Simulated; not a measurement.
**TiO2: response to strain**

Aim: deform TiO2 (equal xy, yz and zx engineering shear strains of -1 %) and compute stress, forces and field gradients with LAPW, PAW and all-electron datasets made for the crystal.

Method: DFT LDA, scalar-relativistic.

**1. The starting structure**

Symmetry: P4_2/mnm, No. 136, tetragonal system. Conventional cell: a = 4.594 Å, b = 4.594 Å, c = 2.959 Å, α = 90.00°, β = 90.00°, γ = 90.00°. Ti (site symmetry mmm) is surrounded by 6 O at 1.94 to 1.99 Å. O (site symmetry m2m) is surrounded by 3 Ti at 1.94 to 1.99 Å.

Structure file:

```cif
data_structure
_symmetry_space_group_name_H-M 'P 1'
_symmetry_Int_Tables_number 1
_cell_length_a 4.5940
_cell_length_b 4.5940
_cell_length_c 2.9590
_cell_angle_alpha 90.000
_cell_angle_beta 90.000
_cell_angle_gamma 90.000
_cell_volume 62.45
loop_
_atom_site_label
_atom_site_type_symbol
_atom_site_fract_x
_atom_site_fract_y
_atom_site_fract_z
_atom_site_occupancy
Ti1 Ti 0.00000 0.00000 0.00000 1
Ti2 Ti 0.50000 0.50000 0.50000 1
O1 O 0.30600 0.30600 0.00000 1
O2 O 0.19400 0.80600 0.50000 1
O3 O 0.69400 0.69400 0.00000 1
O4 O 0.80600 0.19400 0.50000 1
```

Atoms are numbered in the order of the input: Ti1, Ti2, O3, O4, O5, O6.

**2. The deformed structure**

Space group P4_2/mnm before, C2/m after.

**3. Full-potential LAPW**

The input, input.yaml:

```yaml
crystal:
  lattice:
    - [4.594, -0.02297, -0.02297]
    - [-0.02297, 4.594, -0.02297]
    - [-0.014795, -0.014795, 2.959]
  atoms:
    - { symbol: Ti, position: [0.0, 0.0, 0.0] }
    - { symbol: Ti, position: [0.5, 0.5, 0.5] }
    - { symbol: O, position: [0.306, 0.306, 0.0] }
    - { symbol: O, position: [0.194, 0.806, 0.5] }
    - { symbol: O, position: [0.694, 0.694, 0.0] }
    - { symbol: O, position: [0.806, 0.194, 0.5] }
kpoints:
  mp_grid: { grid: [7, 7, 10] }
  band_path:
    path:
      - [0.0, 0.0, 0.0]
      - [0.0, 0.0, 0.5]
      - [-0.4971881943, 0.4971881943, 0.5]
      - [-0.5028118057, -0.4971881943, 0.5]
      - [-0.5, -0.5, 0.5]
      - [0.0, 0.0, 0.0]
      - [-0.5, 0.5, 0.0]
      - [-0.5, 0.0, 0.5]
      - [0.0, 0.0, 0.0]
    npoints: 5
scf:
  occupations: { method: fermi_dirac, width: 0.05 }
hamiltonian:
  xc: lda
  pseudopotentials: { kind: all_electron, lapw: { basis_error: 0.0005 } }
output:
  forces: true
  stress: true
  eigenvalues: true
```

The run is started by

```bash
dft run input.yaml --threads 2 --pin off --max-ram 8192MiB --backend cpu --events-out ev --progress --plain --runs-dir out
```

Output, shortened:

```text
LAPW: plane waves up to 10.896 Å⁻¹, error target 5.0e-4 eV per atom; small_component_spin mean_spin; O in spheres of 0.897 Å, 8 of its electrons in bands, Dirac shells []; Ti in spheres of 1.029 Å, 20 of its electrons in bands, Dirac shells []
[...]
Pseudopotentials: kind: all_electron
Pseudopotential: Ti, LAPW, valence charge 20, Koelling and Harmon's equation, gaussian nucleus
Pseudopotential: O, LAPW, valence charge 8, Koelling and Harmon's equation, gaussian nucleus
Functional definition: SPW92
[...]
Crystal: 6 atoms, lattice volume = 62.445 Å³
Basis set: ecut = 452.31450124256764 eV, 1363 PW (Γ), exchange–correlation at level 2
Bands: 44, of which v1, the nominal top of the filled ones, is band 36 counted from 1 (35 counted from 0)
Symmetry: 4 space group operations
Space group: C2/m (ITA 12), of the structure as read, at distance tolerance 4.0e-5 Å
k-points: 144 of 490
[...]
SCF iter   1: F=—  HF=-54531.152179 eV  |F-HF|=—  |Δ(HF+E_count)|=         —  Δρ=1.71e-1  dr2=1.94e1  ethr=2.69e-2  ⟨swp⟩=2.0  Hψ=41396  notcnv=0
[...]
the basis was enlarged: its passes take 355.8 KiB over the memory plan, 2 of 2 planned eigensolver slots
[...]
SCF iter  13: F=-54521.831390 eV  HF=-54521.831390 eV  |F-HF|=9.85e-9  |Δ(HF+E_count)|=   6.79e-8  Δρ=5.19e-6  dr2=1.97e-8  ethr=2.78e-10  ⟨swp⟩=2.0  Hψ=19440  notcnv=0
[...]
NSCF: frozen V_eff on 41 k-points
SCF converged after 13 iterations
Free energy (F): -54521.831390 eV
[...]
E sigma→0 (E₀):  -54521.831390 eV
Fermi energy:    9.906861 eV
[...]
--- Forces (eV/Å), atoms counted from 1 ---
  atom   1  Ti     0.00000000     0.00000000     0.00000000
  atom   2  Ti     0.00000000     0.00000000     0.00000000
  atom   3  O     -0.06748007    -0.06748007    -0.10243661
  atom   4  O      0.07355537    -0.07355537     0.00000000
  atom   5  O      0.06748007     0.06748007     0.10243661
  atom   6  O     -0.07355537     0.07355537    -0.00000000
[...]
--- Stress (GPa, compression-positive) ---
       -6.559767       2.207710       1.456281
        2.207710      -6.559767       1.456281
        1.456281       1.456281      -9.748045
  P = ⅓ Tr σ = -7.6225 GPa (-76.225 kbar)
--- Band table (eV; the first three rows and the last of 144) ---
[...]
```

It took 80 s on 2 threads of Intel Xeon 6975P-C (Granite Rapids), shared host; peak memory 1.6 GiB.

Result: pressure -7.62 GPa; gap 1.84 eV; largest force 0.140 eV/Å.

**4. PAW with frozen cores**

The input, input.yaml:

```yaml
crystal:
  lattice:
    - [4.594, -0.02297, -0.02297]
    - [-0.02297, 4.594, -0.02297]
    - [-0.014795, -0.014795, 2.959]
  atoms:
    - { symbol: Ti, position: [0.0, 0.0, 0.0] }
    - { symbol: Ti, position: [0.5, 0.5, 0.5] }
    - { symbol: O, position: [0.306, 0.306, 0.0] }
    - { symbol: O, position: [0.194, 0.806, 0.5] }
    - { symbol: O, position: [0.694, 0.694, 0.0] }
    - { symbol: O, position: [0.806, 0.194, 0.5] }
kpoints:
  mp_grid: { grid: [7, 7, 10] }
scf:
  occupations: { method: fermi_dirac, width: 0.05 }
hamiltonian:
  xc: lda
  pseudopotentials: { kind: paw }
output:
  forces: true
  stress: true
  eigenvalues: true
  efg: { contact_densities: true }
```

The run is started by

```bash
dft run input.yaml --threads 2 --pin off --max-ram 8192MiB --backend cpu --events-out ev --progress --plain --runs-dir out
```

Output:

```text
Engine: dft
Pseudopotentials: kind: paw
Pseudopotential: Ti, paw, valence charge 12, recommended cutoff 420 eV (normal)
Pseudopotential: O, paw, valence charge 6, recommended cutoff 420 eV (normal)
[... 1 set-up line as earlier in the session ...]
  exchange = slater_x
  correlation = pw_c
Crystal: 6 atoms, lattice volume = 62.445 Å³
Basis set: ecut = 420 eV, 1201 PW (Γ)
Bands: 30, of which v1, the nominal top of the filled ones, is band 24 counted from 1 (23 counted from 0)
[... 2 set-up lines as earlier in the session ...]
k-points: 144 of 490
Non-local potential: Ti, projectors of the file, l = 0: 3, l = 1: 2, l = 2: 3, l = 3: 1
Non-local potential: O, projectors of the file, l = 0: 2, l = 1: 2, l = 2: 1
PAW form: soft (Blöchl's): semilocal exchange-correlation on the pseudo side does not see the compensation charge
PAW frozen core: Ti, regenerated for the run's functional, and the local potential with it (the file was generated under x = pbe(κ = 0.804, μ = 0.2195149727645171), c = pbe(β = 0.06672455060314922))
PAW frozen core: O, regenerated for the run's functional, and the local potential with it (the file was generated under x = pbe(κ = 0.804, μ = 0.2195149727645171), c = pbe(β = 0.06672455060314922))
PAW one-centre angular grid: Ti, 590 points (default); XC on 64 Gauss nodes
PAW one-centre angular grid: O, 110 points (default); XC on 64 Gauss nodes
Initial density: superposition of atomic densities (neutral atoms: chi_scale 0, normalization atom), corrected by the library's trained network
Initial wavefunctions: pseudopotential atomic-orbital guess
Functional: x = slater, c = lda
SCF iter   1: F=—  HF=-7130.394040 eV  |F-HF|=—  |Δ(HF+E_count)|=         —  Δρ=2.34e-2  dr2=3.24e-1  ethr=1.77e-3  ⟨swp⟩=5.0  Hψ=17293  notcnv=0
preconditioner: auto → Resta (q_TF=auto, 2.611 Å⁻¹)  ε∞=9.4  [insulator: Δε(μ)=1.600 eV  Ē_g=9.178 eV  σ=0.050 eV  W_gap=1.00  n_scr=18 (ndim 8)  ℏωp=26.6 eV  f_vac=0.017  D(μ)=0.00/eV (n_scr^D=0)  ε∞_Penn≈9.4]
SCF iter   2: F=—  HF=-7130.344970 eV  |F-HF|=—  |Δ(HF+E_count)|=   4.91e-2  Δρ=1.27e-2  dr2=7.87e-2  ethr=6.75e-4  ⟨swp⟩=2.1  Hψ=7775  notcnv=0  defer=140
SCF iter   3: F=—  HF=-7130.330631 eV  |F-HF|=—  |Δ(HF+E_count)|=   1.43e-2  Δρ=3.78e-3  dr2=6.18e-3  ethr=1.64e-4  ⟨swp⟩=2.0  Hψ=6625  notcnv=0  defer=140
SCF iter   4: F=—  HF=-7130.328955 eV  |F-HF|=—  |Δ(HF+E_count)|=   1.68e-3  Δρ=7.92e-4  dr2=3.09e-4  ethr=1.29e-5  ⟨swp⟩=2.0  Hψ=7949  notcnv=0  defer=140
SCF iter   5: F=—  HF=-7130.328924 eV  |F-HF|=—  |Δ(HF+E_count)|=   3.12e-5  Δρ=1.65e-4  dr2=1.87e-5  ethr=6.43e-7  ⟨swp⟩=2.2  Hψ=5944  notcnv=0  defer=140
SCF iter   6: F=—  HF=-7130.328922 eV  |F-HF|=—  |Δ(HF+E_count)|=   2.09e-6  Δρ=1.07e-4  dr2=6.20e-6  ethr=3.91e-8  ⟨swp⟩=2.3  Hψ=6637  notcnv=0  defer=140
SCF iter   7: F=—  HF=-7130.328921 eV  |F-HF|=—  |Δ(HF+E_count)|=   7.49e-7  Δρ=5.00e-5  dr2=1.46e-6  ethr=1.29e-8  ⟨swp⟩=2.0  Hψ=6394  notcnv=0  defer=140
SCF iter   8: F=-7130.328921 eV  HF=-7130.328921 eV  |F-HF|=2.39e-8  |Δ(HF+E_count)|=   2.52e-7  Δρ=1.02e-5  dr2=6.25e-8  ethr=2.08e-10  ⟨swp⟩=6.6  Hψ=17488  notcnv=0
SCF 1 converged in 8 iterations: F = -7130.328921 eV  dr2 = 6.25e-8
SCF converged after 8 iterations
Free energy (F): -7130.328921 eV
Harris-Foulkes:  -7130.328921 eV  (|F-HF|=2.39e-8)
Internal energy: -7130.328921 eV  (E = F + TS)
E sigma→0 (E₀):  -7130.328921 eV
Fermi energy:    9.632103 eV
--- Per-component energies (eV) ---
  E_band       = -401.425919
  E_kinetic    = 1240.149111
  E_local      = -3094.304124  (includes V_loc(G=0)·N_el)
  E_nonlocal   = 211.638754
  E_hartree    = 1170.224975
  E_xc         = -484.971287
  E_vxc        = -618.358148  (∫ρ·V_xc dr)
  E_paw        = -2580.480133  (= ΣΔE_a)
  E_vpaw       = -481.013003  (= ΣTr[D̂ρ^β])
  E_aug_tail   = 0.010267  (compensation charges beyond the density's cutoff)
  E_ewald      = -3593.636070
  E_core_change = 1.039587  (= ΣΔE_core)
  E_smearing   = -0.000000  (= −TS)
  E_closure    = 0.000000  (closes the sum)
  Σ components = -7130.328921   (vs F -7130.328921, Δ=0.00e0)
--- Forces (eV/Å), atoms counted from 1 ---
  atom   1  Ti    -0.00000000     0.00000000     0.00000000
  atom   2  Ti     0.00000000    -0.00000000     0.00000000
  atom   3  O     -0.06339264    -0.06339264    -0.10067866
  atom   4  O      0.06969796    -0.06969796     0.00000000
  atom   5  O      0.06339264     0.06339264     0.10067866
  atom   6  O     -0.06969796     0.06969796    -0.00000000
  max |Σ_I F_I| component: 3.47e-18 eV/Å
--- Stress (GPa, compression-positive) ---
       -6.744108       2.201609       1.452352
        2.201609      -6.744108       1.452352
        1.452351       1.452351     -10.030538
  P = ⅓ Tr σ = -7.8396 GPa (-78.396 kbar)
--- PAW observables at the nuclei: V_zz in 10²¹ V/m², potentials from the cell's mean, atoms counted from 1 ---
  atom   1  Ti V_zz =    -2.092173   η = 0.3649   by run symmetry: allowed
            electrostatic potential = -2526.890902 V   contact ρ = 56426.346978 e/Å³
  atom   2  Ti V_zz =    -3.317934   η = 0.4960   by run symmetry: allowed
            electrostatic potential = -2526.849120 V   contact ρ = 56426.286840 e/Å³
  atom   3  O  V_zz =    +1.996926   η = 0.7517   by run symmetry: allowed
            electrostatic potential = -624.215125 V   contact ρ = 2125.247084 e/Å³
  atom   4  O  V_zz =    +2.239829   η = 0.7734   by run symmetry: allowed
            electrostatic potential = -624.246487 V   contact ρ = 2125.255190 e/Å³
  atom   5  O  V_zz =    +1.996926   η = 0.7517   by run symmetry: allowed
            electrostatic potential = -624.215125 V   contact ρ = 2125.247084 e/Å³
  atom   6  O  V_zz =    +2.239829   η = 0.7734   by run symmetry: allowed
            electrostatic potential = -624.246487 V   contact ρ = 2125.255190 e/Å³
--- Band table (eV; the first three rows and the last of 144) ---
  k-point 0: bands = ["-47.4980", "-47.4557", "-24.1460", "-24.1063", "-23.9512", "-23.9507", "-23.9352", "-23.8777", "-9.1925", "-7.9670", "-7.2050", "-7.1472", "2.9031", "3.3580", "3.7420", "4.8003", "4.9564", "6.1386", "6.2136", "6.7682", "8.0527", "8.2985", "8.3372", "8.7365", "10.5875", "10.9003", "11.1341", "11.1989", "11.2232", "13.1773"]
  k-point 1: bands = ["-47.4937", "-47.4517", "-24.1338", "-24.0953", "-23.9818", "-23.9496", "-23.9481", "-23.9251", "-9.0817", "-7.9022", "-7.2600", "-7.1996", "3.0515", "3.4734", "3.8587", "4.6951", "4.8246", "6.3599", "6.4189", "6.4551", "7.6197", "8.0917", "8.1246", "8.6942", "10.8501", "11.0028", "11.0588", "11.3386", "11.3603", "13.2498"]
  k-point 2: bands = ["-47.4823", "-47.4415", "-24.1086", "-24.0947", "-24.0658", "-24.0473", "-23.9461", "-23.9416", "-8.7792", "-7.7426", "-7.4031", "-7.3362", "3.4568", "3.7802", "4.2034", "4.5701", "4.6666", "5.7526", "6.7267", "6.7493", "6.8138", "7.5798", "7.5968", "8.4907", "10.9338", "11.1900", "11.3310", "11.6748", "11.6898", "13.0065"]
  k-point 143: bands = ["-47.4521", "-47.4145", "-24.4081", "-24.3551", "-23.9854", "-23.9781", "-23.9682", "-23.9356", "-7.8678", "-7.8479", "-7.5707", "-7.4065", "3.8026", "3.9775", "4.1579", "4.3094", "5.1711", "5.2783", "6.0315", "6.0779", "7.3440", "7.5124", "7.9758", "8.0652", "11.0489", "11.3427", "11.8772", "11.9281", "11.9635", "12.1608"]
```

It took 4.9 s on 2 threads of Intel Xeon 6975P-C (Granite Rapids), shared host; peak memory 0.54 GiB.

Read from it: pressure -7.84 GPa; gap on the k mesh 1.85 eV; largest force 0.135 eV/Å; Vzz Ti1 -2.09 (η = 0.36), Ti2 -3.32 (η = 0.50), O3 2.00 (η = 0.75), O4 2.24 (η = 0.77) (10²¹ V/m²).

(Continued in part 2 of 2.)
